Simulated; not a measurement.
Set up this calculation, as the native input.

* Task: single point
* Functional: HSE06 form with a typed share of exact exchange
* Potentials or basis: built-in PAW
* Cutoff: 420 eV (not typed: the program's choice for these potentials)
* k mesh: 6 × 6 × 6
* Occupations: fermi-dirac, width 0.05 eV
* Spin: no spin polarisation
* Share of exact exchange: 0.15

HfB:

```
CELL_PARAMETERS angstrom
0.00000 2.31000 2.31000
2.31000 0.00000 2.31000
2.31000 2.31000 0.00000
ATOMIC_POSITIONS crystal
Hf 0.50000 0.50000 0.50000
B 0.00000 0.00000 0.00000
```

These files were run (other wordings do the same):

input.yaml

```yaml
crystal:
  lattice:
    - [0.0, 2.31, 2.31]
    - [2.31, 0.0, 2.31]
    - [2.31, 2.31, 0.0]
  atoms:
    - { symbol: Hf, position: [0.5, 0.5, 0.5] }
    - { symbol: B, position: [0.0, 0.0, 0.0] }
hamiltonian:
  xc:
    exchange: pbe
    correlation: pbe
    exx: { coeff: 0.15, omega: 0.2078699 }
  pseudopotentials: { kind: paw }
kpoints:
  mp_grid: { grid: [6, 6, 6] }
scf:
  occupations: { method: fermi_dirac, width: 0.05 }
output:
  forces: true
  stress: true
  eigenvalues: true
```

Potentials or basis: built-in PAW.

Run with:

```console
$ dft run input.yaml --threads 2 --pin off --max-ram 5632MiB --backend cpu --events-out ev --progress --plain --runs-dir out
```

It gave:

```json
{
 "Pressure": "29.9 GPa",
 "Band gap on the k mesh": "none (metal or under the smearing width)"
}
```

Caveat: the k mesh is coarse (spacing up to 0.39 Å⁻¹), so the values aren't converged, least of all with exact exchange; the pressure on the cell as given is tens of GPa; the PAW data sets come from PBE, with cores solved anew for the run's functional, which leaves a small shift of forces and pressure; the thresholds are loose for stress.

Wall time 16 s on 2 threads of Arm Neoverse V2, with other jobs on the host, peak memory 0.88 GiB.
